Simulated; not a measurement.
# Sr: energy landscapes

The task, for Sr: strain the cell along the Voigt pattern (0, 1, 0, 0, 0, 0) and look for other minima along an axial (c/a) path.

Method: DFT PBEsol, scalar-relativistic, plane waves, PAW.

2 further runs of the same task are left out: 1 that didn't finish, 1 set aside as unsound or not needed.

### 1 The structure to begin with

Symmetry: P6/mmm, No. 191, hexagonal system. The conventional cell has a = 10.988 Å, b = 10.988 Å, c = 4.421 Å, α = 90.00°, β = 90.00°, γ = 120.00°. Sr (site symmetry 6/mmm) has 2 Sr at 4.42 Å as nearest neighbours.

Coordinates:

```xyz
1
Lattice="10.9876 0.0000 0.0000 -5.4938 9.5156 0.0000 0.0000 0.0000 4.4211" Properties=species:S:1:pos:R:3 pbc="T T T"
Sr    0.0000    0.0000    0.0000
```

It goes back to an entry of the Materials Project, which need not be the stable form.

No relaxation comes first: the listed cell is the starting point.

### 2 The reference cell

Reference values: F = -3490.6725 eV; pressure 0.02 GPa; largest force 0.000 eV/Å; gap on the mesh 0.31 eV. It was computed beforehand with the settings of the runs below.

### 3 Next: a strain scan

The cell is strained by ε times the Voigt pattern (0, 1, 0, 0, 0, 0) (xx, yy, zz, yz, xz, xy; engineering shear), with fractional coordinates fixed (clamped ions). The stress on the pattern is the sum of the stress components weighted by it, tension positive.

### 4 ε = -0.1500

Input file input.yaml:

```yaml
crystal:
  lattice:
    - [10.9876299658, 0.0, 0.0]
    - [-5.4938149829, 8.0882316761, 0.0]
    - [0.0, 0.0, 4.42111191]
  atoms:
    - { symbol: Sr, position: [0.0, 0.0, 0.0] }
basis:
  ecutwfc: 420
kpoints:
  mp_grid: { grid: [6, 6, 8] }
hamiltonian:
  xc: pbesol
scf:
  occupations: { method: gaussian, width: 0.03 }
output:
  forces: true
  stress: true
  eigenvalues: true
```

Launch:

```
$ dft run input.yaml --threads 1 --pin off --max-ram 1228MiB --backend cpu --events-out ev --progress --plain --runs-dir out
```

What it wrote (excerpt; [...] marks lines left out):

```text
Warning: RAYON_NUM_THREADS=1 ignored (pool sized by the plan → 1); use --threads N
[...]
Pseudopotentials: kind: paw
Pseudopotential: Sr, paw, valence charge 10, recommended cutoff 420 eV (normal), Sr.paw
Functional definition: PBEsol
[...]
Crystal: 1 atoms, lattice volume = 392.906 Å³
Basis set: ecut = 420 eV, 7683 PW (Γ), exchange–correlation on 150×144×60 points (8 copies of the dense FFT grid, shifted against one another)
Bands: 9, of which v1, the nominal top of the filled ones, is band 5 counted from 1 (4 counted from 0)
Symmetry: 8 space group operations
Space group: Cmmm (ITA 65), of the structure as read, at distance tolerance 7.3e-5 Å
k-points: 65 of 288
[...]
SCF iter   1: F=—  HF=-3490.670655 eV  |F-HF|=—  |Δ(HF+E_count)|=         —  Δρ=7.48e-4  dr2=2.75e-3  ethr=1.77e-3  ⟨swp⟩=8.7  Hψ=6025  notcnv=0
[...]
SCF iter   7: F=-3490.673278 eV  HF=-3490.673278 eV  |F-HF|=2.56e-8  |Δ(HF+E_count)|=   4.65e-8  Δρ=2.22e-6  dr2=6.27e-8  ethr=1.00e-9  ⟨swp⟩=6.8  Hψ=3273  notcnv=0
[...]
SCF converged after 7 iterations
Free energy (F): -3490.673278 eV
[...]
E sigma→0 (E₀):  -3490.673278 eV
Fermi energy:    -0.906482 eV
[...]
--- Forces (eV/Å), atoms counted from 1 ---
  atom   1  Sr    -0.00000000     0.00000000     0.00000000
[...]
--- Stress (GPa, compression-positive) ---
       -0.002086      -0.000000       0.000000
       -0.000000      -0.003291       0.000000
        0.000000       0.000000       0.068283
  P = ⅓ Tr σ = 0.0210 GPa (0.210 kbar)
--- Band table (eV; the first three rows and the last of 65) ---
  k-point 0: bands = ["-39.2591", "-21.2409", "-21.2408", "-21.0983", "-3.1288", "-0.5221", "-0.4196", "-0.3707", "-0.1369"]
[...]
```

It took 5 s on 1 thread of an x86-64 CPU, shared host; peak memory 0.67 GiB.

### 5 Point ε = 0.1125

input.yaml: that of step 4 with these lines changed.

```diff
@@ -3,3 +3,3 @@
     - [10.9876299658, 0.0, 0.0]
-    - [-5.4938149829, 8.0882316761, 0.0]
+    - [-5.4938149829, 10.586067929, 0.0]
     - [0.0, 0.0, 4.42111191]
@@ -19 +19,5 @@
   eigenvalues: true
+  write_density: true
+  write_potential: true
+  elf: true
+  volumetric_format: npy
```

Launch:

```
$ dft run input.yaml --threads 1 --pin off --max-ram 1228MiB --backend cpu --events-out ev --progress --plain --runs-dir out
```

What it wrote (excerpt; [...] marks lines left out):

```text
[...]
WARN: The output density's exchange-correlation potential varies sharply where the density is thin. Do not read a vacuum level from v_tot or v_xc, or from such a field of the output density. On a cell that repeats whose density bears no net charge and no dipole along the vacuum's axis use [...]
SCF converged after 7 iterations
Free energy (F): -3490.672336 eV
[...]
E sigma→0 (E₀):  -3490.672336 eV
Fermi energy:    -1.207581 eV
[...]
--- Forces (eV/Å), atoms counted from 1 ---
  atom   1  Sr     0.00000000     0.00000000     0.00000000
[...]
--- Stress (GPa, compression-positive) ---
       -0.000587      -0.000000      -0.000000
       -0.000000      -0.000273      -0.000000
       -0.000000      -0.000000       0.051933
  P = ⅓ Tr σ = 0.0170 GPa (0.170 kbar)
--- Band table (eV; the first three rows and the last of 65) ---
  k-point 0: bands = ["-39.5590", "-21.5408", "-21.5408", "-21.3982", "-3.4180", "-0.7975", "-0.7778", "-0.7702", "-0.4063"]
[...]
```

Wall time 8.1 s (1 thread of an x86-64 CPU, shared host); peak memory 0.76 GiB.

The maps below are laid out on this run's own conventional cell (a, b, c = 10.988, 21.172, 4.421 Å).

Density in a lattice plane of the grid's cell (edges 10.99 and 21.17 Å, at 0.000 of the third edge), which holds Sr.

Values in e/Å³, 12 rows by 6 columns:
```
0.03 0.01 0.00 0.00 0.00 0.01
0.00 0.00 0.00 0.00 0.00 0.00
0.00 0.00 0.00 0.00 0.00 0.00
0.00 0.00 0.00 0.00 0.00 0.00
0.00 0.00 0.01 0.03 0.01 0.00
0.00 0.00 0.03 1.14 0.03 0.00
0.00 0.00 0.01 0.03 0.01 0.00
0.00 0.00 0.00 0.00 0.00 0.00
0.00 0.00 0.00 0.00 0.00 0.00
0.00 0.00 0.00 0.00 0.00 0.00
0.03 0.01 0.00 0.00 0.00 0.01
1.14 0.03 0.00 0.00 0.00 0.03
```
Columns run along the first of these edges and rows up along the second, over one cell in 6 and 12 even steps from the bottom left corner. Atoms in the plane (fractional): Sr at (0.00, 0.00), Sr at (0.50, 0.50).

ELF in the same plane.

Ten even steps from '0' (0.00) to '9' (0.81):
```
726930003962
689610001698
874100000147
110000000001
000000000000
000001110000
000147874100
001698689610
003962726930
004929092940
003962726930
001698689610
000147874100
000001110000
000000000000
110000000001
874100000147
689610001698
726930003962
092940004929
```
Columns run along the first of these edges and rows up along the second, over one cell in 12 and 20 even steps from the bottom left corner. Atoms in the plane (fractional): Sr at (0.00, 0.00), Sr at (0.50, 0.50).

Both are smooth fields of the valence electrons: close to the nuclei they are not physical.

Outside the cores ELF peaks at 0.87 between the atoms, 2.2 Å from Sr.

### 6 ε = -0.0750

input.yaml: that of step 5 with these lines changed.

```diff
@@ -3,3 +3,3 @@
     - [10.9876299658, 0.0, 0.0]
-    - [-5.4938149829, 10.586067929, 0.0]
+    - [-5.4938149829, 8.8018991769, 0.0]
     - [0.0, 0.0, 4.42111191]
@@ -19,5 +19 @@
   eigenvalues: true
-  write_density: true
-  write_potential: true
-  elf: true
-  volumetric_format: npy
```

Launch:

```
$ dft run input.yaml --threads 1 --pin off --max-ram 1228MiB --backend cpu --events-out ev --progress --plain --runs-dir out
```

What it wrote (excerpt; [...] marks lines left out):

```text
Warning: RAYON_NUM_THREADS=1 ignored (pool sized by the plan → 1); use --threads N
[...]
[... 3 set-up lines as earlier in the session ...]
[...]
Crystal: 1 atoms, lattice volume = 427.575 Å³
Basis set: ecut = 420 eV, 8381 PW (Γ), exchange–correlation on 150×144×60 points (8 copies of the dense FFT grid, shifted against one another)
Bands: 9, of which v1, the nominal top of the filled ones, is band 5 counted from 1 (4 counted from 0)
[... 1 set-up line as earlier in the session ...]
Space group: Cmmm (ITA 65), of the structure as read, at distance tolerance 7.5e-5 Å
k-points: 65 of 288
[...]
SCF iter   1: F=—  HF=-3490.670089 eV  |F-HF|=—  |Δ(HF+E_count)|=         —  Δρ=7.16e-4  dr2=2.85e-3  ethr=1.77e-3  ⟨swp⟩=9.2  Hψ=6185  notcnv=0
[...]
SCF iter   7: F=-3490.672761 eV  HF=-3490.672761 eV  |F-HF|=2.61e-8  |Δ(HF+E_count)|=   5.61e-8  Δρ=2.04e-6  dr2=6.20e-8  ethr=1.00e-9  ⟨swp⟩=7.0  Hψ=3300  notcnv=0
[...]
SCF converged after 7 iterations
Free energy (F): -3490.672761 eV
[...]
E sigma→0 (E₀):  -3490.672761 eV
Fermi energy:    -1.010186 eV
[...]
--- Forces (eV/Å), atoms counted from 1 ---
  atom   1  Sr    -0.00000000     0.00000000     0.00000000
[...]
--- Stress (GPa, compression-positive) ---
       -0.001226      -0.000000       0.000000
       -0.000000      -0.001672       0.000000
        0.000000       0.000000       0.062609
  P = ⅓ Tr σ = 0.0199 GPa (0.199 kbar)
--- Band table (eV; the first three rows and the last of 65) ---
  k-point 0: bands = ["-39.3617", "-21.3435", "-21.3435", "-21.2009", "-3.2259", "-0.6080", "-0.5470", "-0.5235", "-0.2175"]
[...]
```

It took 5.6 s on 1 thread of an x86-64 CPU, shared host; peak memory 0.7 GiB.

### 7 ε = 0.0375

input.yaml: that of step 6 with these lines changed.

```diff
@@ -3,3 +3,3 @@
     - [10.9876299658, 0.0, 0.0]
-    - [-5.4938149829, 8.8018991769, 0.0]
+    - [-5.4938149829, 9.8724004281, 0.0]
     - [0.0, 0.0, 4.42111191]
```

Launch:

```
$ dft run input.yaml --threads 1 --pin off --max-ram 1228MiB --backend cpu --events-out ev --progress --plain --runs-dir out
```

What it wrote (excerpt; [...] marks lines left out):

```text
Warning: RAYON_NUM_THREADS=1 ignored (pool sized by the plan → 1); use --threads N
[...]
[... 3 set-up lines as earlier in the session ...]
[...]
Crystal: 1 atoms, lattice volume = 479.577 Å³
Basis set: ecut = 420 eV, 9357 PW (Γ), exchange–correlation on 150×160×60 points (8 copies of the dense FFT grid, shifted against one another)
Bands: 9, of which v1, the nominal top of the filled ones, is band 5 counted from 1 (4 counted from 0)
[... 1 set-up line as earlier in the session ...]
Space group: Cmmm (ITA 65), of the structure as read, at distance tolerance 7.8e-5 Å
k-points: 65 of 288
[...]
SCF iter   1: F=—  HF=-3490.669731 eV  |F-HF|=—  |Δ(HF+E_count)|=         —  Δρ=6.87e-4  dr2=2.92e-3  ethr=1.77e-3  ⟨swp⟩=9.4  Hψ=6299  notcnv=0
[...]
SCF iter   7: F=-3490.672424 eV  HF=-3490.672424 eV  |F-HF|=2.40e-8  |Δ(HF+E_count)|=   6.18e-8  Δρ=1.88e-6  dr2=5.76e-8  ethr=1.00e-9  ⟨swp⟩=7.2  Hψ=3354  notcnv=0
[...]
SCF converged after 7 iterations
Free energy (F): -3490.672424 eV
[...]
E sigma→0 (E₀):  -3490.672424 eV
Fermi energy:    -1.137065 eV
[...]
--- Forces (eV/Å), atoms counted from 1 ---
  atom   1  Sr     0.00000000     0.00000000     0.00000000
[...]
--- Stress (GPa, compression-positive) ---
       -0.000724      -0.000000       0.000000
       -0.000000      -0.000582       0.000000
        0.000000       0.000000       0.055721
  P = ⅓ Tr σ = 0.0181 GPa (0.181 kbar)
--- Band table (eV; the first three rows and the last of 65) ---
  k-point 0: bands = ["-39.4884", "-21.4703", "-21.4703", "-21.3277", "-3.3487", "-0.7160", "-0.7034", "-0.6932", "-0.3323"]
[...]
```

Run time: 6.1 s. Hardware: 1 thread of an x86-64 CPU, shared host; peak memory 0.75 GiB.

(Part 1 of 2 ends here.)
